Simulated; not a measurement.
**C₂H₈B₂Cl₂: one molecule under many settings**

Aim: run C₂H₈B₂Cl₂ under a spread of inputs, and see what each costs and gives.

The runs use an electronic-structure code, Gaussian basis; the settings change from run to run.

### 1 The molecule

An earlier PBE0-D4 in a triple-zeta def2 set relaxation fixed the geometry.

SMILES `C[B@H-]1[Cl+][B@@H-](C)[Cl+]1`, 14 atoms, charge 0, spin multiplicity 1.

Atoms are counted from 1 here; the program's logs count them from 0.

Bond lengths: C1–B2 1.563 Å, C1–H7 1.095 Å, C1–H8 1.095 Å, C1–H9 1.092 Å, B2–Cl3 1.977 Å, B2–Cl6 1.977 Å, B2–H10 1.192 Å, Cl3–B4 1.977 Å, B4–C5 1.563 Å, B4–Cl6 1.977 Å, B4–H11 1.192 Å, C5–H12 1.092 Å, C5–H13 1.095 Å, C5–H14 1.095 Å. Angles: B2–C1–H7 110.0°, B2–C1–H8 110.0°, B2–C1–H9 113.4°, H7–C1–H8 107.0°, H7–C1–H9 108.1°, H8–C1–H9 108.1°, C1–B2–Cl3 112.0°, C1–B2–Cl6 112.0°, C1–B2–H10 122.9°, Cl3–B2–Cl6 93.8°, Cl3–B2–H10 106.0°, Cl6–B2–H10 106.0°, B2–Cl3–B4 83.1°, Cl3–B4–C5 112.0°, Cl3–B4–Cl6 93.8°, Cl3–B4–H11 106.0°, C5–B4–Cl6 112.0°, C5–B4–H11 122.9° and more.

### 2 revPBE0/def2-TZVP

Options: unrestricted orbitals, D3(BJ) dispersion.

in.yaml reads:

```yaml
crystal:
  periodic: [false, false, false]
  atoms:
    - {symbol: C, position_ang: [-1.810942, 1.591840, -0.663705]}
    - {symbol: B, position_ang: [-1.022065, 0.888903, 0.488076]}
    - {symbol: Cl, position_ang: [0.932983, 1.099178, 0.281783]}
    - {symbol: B, position_ang: [0.944112, -0.833699, 0.697557]}
    - {symbol: C, position_ang: [1.872500, -1.635278, -0.271262]}
    - {symbol: Cl, position_ang: [-0.968334, -1.073956, 0.257428]}
    - {symbol: H, position_ang: [-2.876783, 1.354308, -0.586502]}
    - {symbol: H, position_ang: [-1.718220, 2.678728, -0.571668]}
    - {symbol: H, position_ang: [-1.470349, 1.305071, -1.660939]}
    - {symbol: H, position_ang: [-1.253914, 1.078589, 1.641606]}
    - {symbol: H, position_ang: [1.021592, -0.915016, 1.884044]}
    - {symbol: H, position_ang: [1.667165, -1.443742, -1.326661]}
    - {symbol: H, position_ang: [2.920529, -1.385355, -0.077438]}
    - {symbol: H, position_ang: [1.761735, -2.709572, -0.092309]}
basis:
  gaussian: {orbitals: def2-TZVP}
magnetization: {spin_polarized: true, initial_magnetization: 0}
hamiltonian: {xc: {name: revPBE0}, dispersion: d3bj}
output: {forces: true}
```

Run with:

```bash
dft run in.yaml --threads 4 --pin off --events-out ev --progress --plain --max-ram 11315MiB
```

What it wrote:

```text
Functional definition: revPBE0
  name "revPBE0"
  cite "Zhang & Yang, Phys. Rev. Lett. 80, 890 (1998) doi:10.1103/PhysRevLett.80.890"
  cite "Adamo & Barone, J. Chem. Phys. 110, 6158 (1999) doi:10.1063/1.478522"
  cite "Perdew, Burke & Ernzerhof, Phys. Rev. Lett. 77, 3865 (1996) doi:10.1103/PhysRevLett.77.3865"
  parameter a = 0.25
  parameter kappa = 1.245
  parameter beta = 0.06672455060314922
  exchange = (1 - a)*pbe_x(kappa = kappa, mu = beta*pi^2/3) + a*exact_x
  correlation = pbe_c(beta = beta)
1586 factors; their error is unknown
mean field evaluation 1: about -28590.2563 eV, gradient 4.8e1 eV
mean field evaluation 2: about -28586.5692 eV, gradient 5.2e1 eV
mean field evaluation 4: about -28601.0605 eV, gradient 2.5e0 eV
mean field evaluation 8: about -28601.0947 eV, gradient 1.8e-2 eV
mean field evaluation 16: about -28601.1539 eV, gradient 5.9e-5 eV
mean field -28601.15385933 eV, -1051.0730177722 hartree, gradient 5.9e-5 eV, S^2 0.000000; 0 other end points of the search recorded, 0 dependent functions left out
the calculation of the forces begins
reference -28601.15390533 eV, -1051.0730194625 hartree; 32, 32 occupied and 214, 214 virtual orbitals, 1586 factors
Total energy: -28601.95114475 eV, -1051.1023174708 hartree
Atom 0 at    -1.810942     1.591840    -0.663705 Å, force    -0.052605     0.047593    -0.077850 eV/Å
Atom 1 at    -1.022065     0.888903     0.488076 Å, force    -0.007034     0.003963     0.084726 eV/Å
Atom 2 at     0.932983     1.099178     0.281783 Å, force     0.072687     0.079992    -0.024299 eV/Å
Atom 3 at     0.944112    -0.833699     0.697557 Å, force    -0.005376     0.002538     0.084928 eV/Å
Atom 4 at     1.872500    -1.635278    -0.271262 Å, force     0.062759    -0.053509    -0.065569 eV/Å
Atom 5 at    -0.968334    -1.073956     0.257428 Å, force    -0.069805    -0.082921    -0.026742 eV/Å
Atom 6 at    -2.876783     1.354308    -0.586502 Å, force    -0.009021    -0.009384     0.003539 eV/Å
Atom 7 at    -1.718220     2.678728    -0.571668 Å, force     0.007921     0.010370     0.003548 eV/Å
Atom 8 at    -1.470349     1.305071    -1.660939 Å, force     0.007249    -0.006313    -0.001957 eV/Å
Atom 9 at    -1.253914     1.078589     1.641606 Å, force    -0.002364     0.002895     0.007718 eV/Å
Atom 10 at     1.021592    -0.915016     1.884044 Å, force     0.002222    -0.001124     0.008197 eV/Å
Atom 11 at     1.667165    -1.443742    -1.326661 Å, force    -0.006882     0.006074    -0.003465 eV/Å
Atom 12 at     2.920529    -1.385355    -0.077438 Å, force     0.008796     0.009602     0.003638 eV/Å
Atom 13 at     1.761735    -2.709572    -0.092309 Å, force    -0.008547    -0.009777     0.003589 eV/Å
Dipole moment:     0.009174    -0.006399    -0.138708 e Å
```

Run time: 7.5 s. Hardware: 4 threads of Arm Neoverse V2, shared host; peak memory 0.98 GiB.

Largest force 0.112 eV/Å, dipole 0.67 D, ⟨S²⟩ 0.000.

### 3 MP2/aug-cc-pVTZ

Set apart from the defaults: density fitting with def2-universal-jkfit, a point charge of 0.50 e beside it.

in.yaml: that of step 2 with these lines changed.

```diff
@@ -18,5 +18,5 @@
 basis:
-  gaussian: {orbitals: def2-TZVP}
-magnetization: {spin_polarized: true, initial_magnetization: 0}
-hamiltonian: {xc: {name: revPBE0}, dispersion: d3bj}
+  gaussian: {orbitals: aug-cc-pVTZ, fitting: {mean_field: def2-universal-jkfit}, point_charges: [{charge: 0.50, position_ang: [6.169, -0.791, -0.376]}]}
+hamiltonian: {xc: {name: HF}}
+correlation: {method: mp2}
 output: {forces: true}
```

Same command.

What it wrote:

```text
Functional definition: HF
  name "HF"
  cite "Fock, Z. Phys. 61, 126 (1930) doi:10.1007/BF01340294"
  parent pbe
  exchange = exact_x
  correlation = 0
700 factors; integrals over basis functions are off by at most 9.5e-1 eV
mean field evaluation 1: about -28537.4955 eV, gradient 4.1e1 eV
mean field evaluation 2: about -28541.3857 eV, gradient 1.6e1 eV
mean field evaluation 4: about -28542.1022 eV, gradient 6.4e-1 eV
mean field -28542.10402865 eV, -1048.9029765200 hartree, gradient 2.9e-6 eV, S^2 0.000000; 0 other end points of the search recorded, 0 dependent functions left out
14 core orbitals not correlated: weight in the atoms' cores, before any rotation towards them, 1.000 or more for the frozen orbitals, at most 0.000 for the correlated occupied ones
reference -28542.10402865 eV, -1048.9029765200 hartree; 18, 18 occupied and 436, 436 virtual orbitals, 700 factors
second order -26.97701632 eV of doubles, -0.00000000 eV of singles
the calculation of the forces begins
mean field evaluation 8: about -28542.1040 eV, gradient 2.9e-6 eV
Total energy: -28569.08104497 eV, -1049.8943635842 hartree
Atom 0 at    -1.810942     1.591840    -0.663705 Å, force    -0.065905     0.086238    -0.175360 eV/Å
Atom 1 at    -1.022065     0.888903     0.488076 Å, force    -0.181525     0.036559     0.274077 eV/Å
Atom 2 at     0.932983     1.099178     0.281783 Å, force     0.166979     0.011480    -0.054862 eV/Å
Atom 3 at     0.944112    -0.833699     0.697557 Å, force    -0.309357     0.159133     0.313834 eV/Å
Atom 4 at     1.872500    -1.635278    -0.271262 Å, force     0.162768    -0.198551    -0.244193 eV/Å
Atom 5 at    -0.968334    -1.073956     0.257428 Å, force     0.114829    -0.081605    -0.039769 eV/Å
Atom 6 at    -2.876783     1.354308    -0.586502 Å, force     0.105042     0.007514     0.006834 eV/Å
Atom 7 at    -1.718220     2.678728    -0.571668 Å, force    -0.000755    -0.098773     0.002161 eV/Å
Atom 8 at    -1.470349     1.305071    -1.660939 Å, force    -0.025428     0.015811     0.091564 eV/Å
Atom 9 at    -1.253914     1.078589     1.641606 Å, force     0.067225    -0.035615    -0.137014 eV/Å
Atom 10 at     1.021592    -0.915016     1.884044 Å, force     0.029338    -0.001095    -0.141316 eV/Å
Atom 11 at     1.667165    -1.443742    -1.326661 Å, force     0.001150    -0.003887     0.099264 eV/Å
Atom 12 at     2.920529    -1.385355    -0.077438 Å, force    -0.060413     0.005755     0.021271 eV/Å
Atom 13 at     1.761735    -2.709572    -0.092309 Å, force     0.005563     0.099626    -0.014883 eV/Å
Dipole moment:    -0.186959     0.019021    -0.106810 e Å
```

It took 13 s on 4 threads of Arm Neoverse V2, shared host; peak memory 1.4 GiB.

Largest force 0.469 eV/Å, dipole 1.04 D.

### 4 rPW86-PBE/6-31G

This run has a grid of angular degree 47, rVV10 dispersion, the search for lower states set to off.

in.yaml: that of step 3 with these lines changed.

```diff
@@ -18,5 +18,4 @@
 basis:
-  gaussian: {orbitals: aug-cc-pVTZ, fitting: {mean_field: def2-universal-jkfit}, point_charges: [{charge: 0.50, position_ang: [6.169, -0.791, -0.376]}]}
-hamiltonian: {xc: {name: HF}}
-correlation: {method: mp2}
-output: {forces: true}
+  gaussian: {orbitals: 6-31G, final_grid: {core_spheres: 20, valence_spheres: 16, degree: 47}}
+hamiltonian: {xc: {name: rPW86-PBE}, dispersion: rvv10}
+scf: {lower_state_search: off}
```

Same command.

What it wrote:

```text
Functional definition: rPW86-PBE+rVV10
  name "rPW86-PBE+rVV10"
  cite "Murray, Lee & Langreth, J. Chem. Theory Comput. 5, 2754 (2009) doi:10.1021/ct900365q"
  cite "Perdew, Burke & Ernzerhof, Phys. Rev. Lett. 77, 3865 (1996) doi:10.1103/PhysRevLett.77.3865"
  cite "Vydrov & Van Voorhis, J. Chem. Phys. 133, 244103 (2010) doi:10.1063/1.3521275"
  cite "Sabatini, Gorni & de Gironcoli, Phys. Rev. B 87, 041108(R) (2013) doi:10.1103/PhysRevB.87.041108"
  parent "pbe"
  exchange = rpw86_x
  correlation = pbe_c + rvv10(6.3, 0.0093)
these checks for a lower state are left out or cut short: stability, starts, cluster_reference, orbital_swaps, neighbouring_geometries, increment
1042 factors; integrals over basis functions are off by at most 1.8e-4 eV
mean field evaluation 1: about -28613.0739 eV, gradient 6.7e1 eV
mean field evaluation 2: about -28601.3681 eV, gradient 8.9e1 eV
mean field evaluation 4: about -28624.3464 eV, gradient 3.6e0 eV
mean field evaluation 8: about -28624.3623 eV, gradient 2.2e-2 eV
mean field evaluation 16: about -28624.3623 eV, gradient 1.4e-6 eV
mean field -28624.36227717 eV, -1051.9259113963 hartree, gradient 1.4e-6 eV, S^2 0.000000; 0 other end points of the search recorded, 0 dependent functions left out
reference -28624.36237375 eV, -1051.9259149456 hartree; 32, 32 occupied and 46, 46 virtual orbitals, 1042 factors
Total energy: -28624.36237375 eV, -1051.9259149456 hartree
Checks for a lower state left out: stability, starts, cluster_reference, orbital_swaps, neighbouring_geometries, increment
```

Wall time 1.6 s (4 threads of Arm Neoverse V2, shared host).

### 5 RPA/def2-mTZVPP

Options: high accuracy, the search for lower states set to full.

in.yaml: that of step 4 with these lines changed.

```diff
@@ -18,4 +18,6 @@
 basis:
-  gaussian: {orbitals: 6-31G, final_grid: {core_spheres: 20, valence_spheres: 16, degree: 47}}
-hamiltonian: {xc: {name: rPW86-PBE}, dispersion: rvv10}
-scf: {lower_state_search: off}
+  gaussian: {orbitals: def2-mTZVPP}
+hamiltonian: {xc: {name: HF}}
+correlation: {method: rpa}
+accuracy: high
+scf: {lower_state_search: full}
```

The command is unchanged.

What it wrote:

```text
Functional definition: HF
  name "HF"
  cite "Fock, Z. Phys. 61, 126 (1930) doi:10.1007/BF01340294"
  parent pbe
  exchange = exact_x
  correlation = 0
3778 factors; integrals over basis functions are off by at most 4.7e-8 eV
mean field evaluation 1: about -28538.1768 eV, gradient 3.3e1 eV
mean field evaluation 2: about -28538.1849 eV, gradient 3.3e1 eV
mean field evaluation 4: about -28541.2113 eV, gradient 3.1e0 eV
mean field evaluation 8: about -28541.2540 eV, gradient 1.1e-4 eV
mean field -28541.25402536 eV, -1048.8717394751 hartree, gradient 2.7e-8 eV, S^2 0.000000; 0 other end points of the search recorded, 0 dependent functions left out
14 core orbitals not correlated: weight in the atoms' cores, before any rotation towards them, 1.000 or more for the frozen orbitals, at most 0.000 for the correlated occupied ones
reference -28541.25402536 eV, -1048.8717394751 hartree; 18, 18 occupied and 138, 138 virtual orbitals, 3778 factors
Total energy: -28567.68199542 eV, -1049.8429494613 hartree
```

It took 9.5 s on 4 threads of Arm Neoverse V2, shared host; peak memory 1.2 GiB.

### 6 wB97/def2-TZVP

in.yaml: that of step 5 with these lines changed.

```diff
@@ -18,6 +18,4 @@
 basis:
-  gaussian: {orbitals: def2-mTZVPP}
-hamiltonian: {xc: {name: HF}}
-correlation: {method: rpa}
-accuracy: high
-scf: {lower_state_search: full}
+  gaussian: {orbitals: def2-TZVP}
+hamiltonian: {xc: {name: wB97}}
+output: {forces: true}
```

Launched as before.

What it wrote:

```text
Functional definition: wB97
  name "wB97"
  cite "Chai & Head-Gordon, J. Chem. Phys. 128, 084106 (2008) doi:10.1063/1.2834918"
  cite "Becke, J. Chem. Phys. 107, 8554 (1997) doi:10.1063/1.475007"
  parameter omega = 0.4/bohr
  parameter cx1 = 1.13116
  parameter cx2 = -2.74915
  parameter cx3 = 12.0900
  parameter cx4 = -5.71642
  parameter css1 = -2.55352
  parameter css2 = 11.8926
  parameter css3 = -26.9452
  parameter css4 = 17.0927
  parameter cos1 = 3.99051
  parameter cos2 = -17.0066
  parameter cos3 = 1.07292
  parameter cos4 = 8.88211
  # The coefficients of nought are those of the uniform gas.
  exchange = spin_sum(e_x_unif_sr(omega)*poly(b97_u_x, 1, cx1, cx2, cx3, cx4)) + exact_x_lr(omega)
  correlation = spin_sum(e_c_pw_same_spin*poly(b97_u_same, 1, css1, css2, css3, css4))
      + integral(e_c_pw_opposite_spin*poly(b97_u_opposite, 1, cos1, cos2, cos3, cos4))
1562 factors; their error is unknown
520 factors; integrals over basis functions are off by at most 1.5e-5 eV
mean field evaluation 1: about -28601.2165 eV, gradient 4.4e1 eV
mean field evaluation 2: about -28603.9772 eV, gradient 2.8e1 eV
mean field evaluation 4: about -28605.7163 eV, gradient 8.6e-1 eV
mean field evaluation 8: about -28605.6937 eV, gradient 4.1e-1 eV
mean field evaluation 16: about -28605.6940 eV, gradient 1.5e-5 eV
mean field -28605.69398841 eV, -1051.2398644381 hartree, gradient 1.8e-5 eV, S^2 0.000000; 0 other end points of the search recorded, 0 dependent functions left out
the calculation of the forces begins
reference -28605.69397607 eV, -1051.2398639847 hartree; 32, 32 occupied and 214, 214 virtual orbitals, 1562 factors
Total energy: -28605.69397607 eV, -1051.2398639847 hartree
Atom 0 at    -1.810942     1.591840    -0.663705 Å, force    -0.128642     0.114621    -0.122194 eV/Å
Atom 1 at    -1.022065     0.888903     0.488076 Å, force     0.052625    -0.048478     0.105103 eV/Å
Atom 2 at     0.932983     1.099178     0.281783 Å, force     0.024818     0.024416    -0.032036 eV/Å
Atom 3 at     0.944112    -0.833699     0.697557 Å, force    -0.066888     0.056252     0.092397 eV/Å
Atom 4 at     1.872500    -1.635278    -0.271262 Å, force     0.143542    -0.123875    -0.093207 eV/Å
Atom 5 at    -0.968334    -1.073956     0.257428 Å, force    -0.020991    -0.027999    -0.033255 eV/Å
Atom 6 at    -2.876783     1.354308    -0.586502 Å, force     0.001085    -0.003479    -0.001809 eV/Å
Atom 7 at    -1.718220     2.678728    -0.571668 Å, force     0.003471    -0.000365    -0.001988 eV/Å
Atom 8 at    -1.470349     1.305071    -1.660939 Å, force     0.015948    -0.013808    -0.012244 eV/Å
Atom 9 at    -1.253914     1.078589     1.641606 Å, force    -0.022773     0.020202     0.057640 eV/Å
Atom 10 at     1.021592    -0.915016     1.884044 Å, force     0.015826    -0.013616     0.061743 eV/Å
Atom 11 at     1.667165    -1.443742    -1.326661 Å, force    -0.014114     0.012536    -0.015449 eV/Å
Atom 12 at     2.920529    -1.385355    -0.077438 Å, force    -0.000562     0.003166    -0.002421 eV/Å
Atom 13 at     1.761735    -2.709572    -0.092309 Å, force    -0.003347     0.000427    -0.002281 eV/Å
Dipole moment:     0.008473    -0.005900    -0.128024 e Å
```

Run time: 7.5 s. Hardware: 4 threads of Arm Neoverse V2, shared host; peak memory 0.6 GiB.

Largest force 0.211 eV/Å, dipole 0.62 D.

### 7 SVWN5/STO-3G

Options: unrestricted orbitals, atoms shaken by 0.15 Å, relativity set to none.

in.yaml reads:

```yaml
crystal:
  periodic: [false, false, false]
  atoms:
    - {symbol: C, position_ang: [-1.905722, 1.467286, -0.822218]}
    - {symbol: B, position_ang: [-1.053121, 0.802850, 0.500408]}
    - {symbol: Cl, position_ang: [0.872379, 1.003878, 0.231831]}
    - {symbol: B, position_ang: [0.989487, -0.904566, 1.101817]}
    - {symbol: C, position_ang: [1.979871, -1.444404, -0.347800]}
    - {symbol: Cl, position_ang: [-0.826761, -1.184511, 0.352471]}
    - {symbol: H, position_ang: [-2.801821, 1.579788, -0.736813]}
    - {symbol: H, position_ang: [-1.753009, 2.553398, -0.628122]}
    - {symbol: H, position_ang: [-1.640641, 1.063712, -1.868794]}
    - {symbol: H, position_ang: [-1.246041, 1.005803, 1.739806]}
    - {symbol: H, position_ang: [1.111617, -1.016600, 1.934568]}
    - {symbol: H, position_ang: [1.848146, -1.369283, -1.305158]}
    - {symbol: H, position_ang: [2.861978, -1.451468, 0.010481]}
    - {symbol: H, position_ang: [1.625409, -2.810256, 0.074577]}
basis:
  gaussian: {orbitals: STO-3G}
magnetization: {spin_polarized: true, initial_magnetization: 0}
hamiltonian: {xc: {name: SVWN5}, pseudopotentials: {relativity: none}}
```

Same command.

What it wrote:

```text
Functional definition: SVWN5
  name "SVWN5"
  cite "Dirac, Proc. Camb. Phil. Soc. 26, 376 (1930) doi:10.1017/S0305004100016108"
  cite "Slater, Phys. Rev. 81, 385 (1951) doi:10.1103/PhysRev.81.385"
  cite "Vosko, Wilk & Nusair, Can. J. Phys. 58, 1200 (1980) doi:10.1139/p80-159"
  exchange = slater_x
  correlation = vwn5_c
588 factors; integrals over basis functions are off by at most 1.0e-4 eV
mean field evaluation 1: about -28159.3188 eV, gradient 1.5e1 eV
mean field evaluation 2: about -28156.1362 eV, gradient 2.7e1 eV
mean field evaluation 4: about -28160.9118 eV, gradient 1.1e0 eV
mean field evaluation 8: about -28160.7651 eV, gradient 3.6e-2 eV
mean field -28160.76509871 eV, -1034.8890293255 hartree, gradient 8.1e-6 eV, S^2 0.000000; 0 other end points of the search recorded, 0 dependent functions left out
reference -28160.76512442 eV, -1034.8890302703 hartree; 32, 32 occupied and 14, 14 virtual orbitals, 588 factors
Total energy: -28160.76512442 eV, -1034.8890302703 hartree
```

It took 0.5 s on 4 threads of Arm Neoverse V2, shared host.

⟨S²⟩ 0.000.

### 8 BLYP/cc-pVDZ

Options: charge +1, multiplicity 2, D4 dispersion.

in.yaml reads:

```yaml
crystal:
  periodic: [false, false, false]
  atoms:
    - {symbol: C, position_ang: [-1.810942, 1.591840, -0.663705]}
    - {symbol: B, position_ang: [-1.022065, 0.888903, 0.488076]}
    - {symbol: Cl, position_ang: [0.932983, 1.099178, 0.281783]}
    - {symbol: B, position_ang: [0.944112, -0.833699, 0.697557]}
    - {symbol: C, position_ang: [1.872500, -1.635278, -0.271262]}
    - {symbol: Cl, position_ang: [-0.968334, -1.073956, 0.257428]}
    - {symbol: H, position_ang: [-2.876783, 1.354308, -0.586502]}
    - {symbol: H, position_ang: [-1.718220, 2.678728, -0.571668]}
    - {symbol: H, position_ang: [-1.470349, 1.305071, -1.660939]}
    - {symbol: H, position_ang: [-1.253914, 1.078589, 1.641606]}
    - {symbol: H, position_ang: [1.021592, -0.915016, 1.884044]}
    - {symbol: H, position_ang: [1.667165, -1.443742, -1.326661]}
    - {symbol: H, position_ang: [2.920529, -1.385355, -0.077438]}
    - {symbol: H, position_ang: [1.761735, -2.709572, -0.092309]}
basis:
  gaussian: {orbitals: cc-pVDZ}
total_charge: 1
magnetization: {spin_polarized: true, initial_magnetization: 1}
hamiltonian: {xc: {name: BLYP}, dispersion: d4}
output: {forces: true}
```

Same command.

What it wrote:

```text
Functional definition: BLYP
  name "BLYP"
  cite "Becke, Phys. Rev. A 38, 3098 (1988) doi:10.1103/PhysRevA.38.3098"
  cite "Lee, Yang & Parr, Phys. Rev. B 37, 785 (1988) doi:10.1103/PhysRevB.37.785"
  parameter beta = 0.0042
  parameter a = 0.04918
  parameter b = 0.132
  parameter c = 0.2533
  parameter d = 0.349
  exchange = b88_x(beta = beta)
  correlation = lyp_c(a = a, b = b, c = c, d = d)
1660 factors; their error is unknown
mean field evaluation 1: about -28570.1762 eV, gradient 6.4e1 eV
mean field evaluation 2: about -28530.9825 eV, gradient 9.7e1 eV
mean field evaluation 4: about -28591.8186 eV, gradient 7.1e0 eV
mean field evaluation 8: about -28592.1359 eV, gradient 1.6e-1 eV
mean field evaluation 16: about -28592.0540 eV, gradient 2.6e-4 eV
mean field evaluation 32: about -28590.5381 eV, gradient 2.4e0 eV
mean field -28592.05402989 eV, -1050.7386052081 hartree, gradient 3.7e-5 eV, S^2 0.751134; 4 other end points of the search recorded, 0 dependent functions left out
the calculation of the forces begins
reference -28592.05442339 eV, -1050.7386196691 hartree; 32, 31 occupied and 100, 101 virtual orbitals, 1660 factors
Total energy: -28592.78904104 eV, -1050.7656163697 hartree
Atom 0 at    -1.810942     1.591840    -0.663705 Å, force    -0.368225     0.324132    -0.139480 eV/Å
Atom 1 at    -1.022065     0.888903     0.488076 Å, force     0.460374    -0.389795    -1.192633 eV/Å
Atom 2 at     0.932983     1.099178     0.281783 Å, force     0.190174     0.297760     0.663664 eV/Å
Atom 3 at     0.944112    -0.833699     0.697557 Å, force    -0.298295     0.274897    -1.273441 eV/Å
Atom 4 at     1.872500    -1.635278    -0.271262 Å, force     0.381743    -0.332947    -0.059574 eV/Å
Atom 5 at    -0.968334    -1.073956     0.257428 Å, force    -0.277728    -0.237047     0.657370 eV/Å
Atom 6 at    -2.876783     1.354308    -0.586502 Å, force    -0.510623    -0.158376     0.146805 eV/Å
Atom 7 at    -1.718220     2.678728    -0.571668 Å, force     0.087330     0.525431     0.154367 eV/Å
Atom 8 at    -1.470349     1.305071    -1.660939 Å, force     0.266638    -0.228548    -0.418578 eV/Å
Atom 9 at    -1.253914     1.078589     1.641606 Å, force    -0.210457     0.176043     0.755042 eV/Å
Atom 10 at     1.021592    -0.915016     1.884044 Å, force     0.109114    -0.103931     0.789076 eV/Å
Atom 11 at     1.667165    -1.443742    -1.326661 Å, force    -0.208110     0.187395    -0.469164 eV/Å
Atom 12 at     2.920529    -1.385355    -0.077438 Å, force     0.488195     0.174222     0.197074 eV/Å
Atom 13 at     1.761735    -2.709572    -0.092309 Å, force    -0.110130    -0.509235     0.189471 eV/Å
Dipole moment:    -0.000910     0.000600     0.013448 e Å
```

Run time: 5 s. Hardware: 4 threads of Arm Neoverse V2, shared host; peak memory 0.29 GiB.

Largest force 1.337 eV/Å, ⟨S²⟩ 0.751.

(Continued in part 2 of 2.)
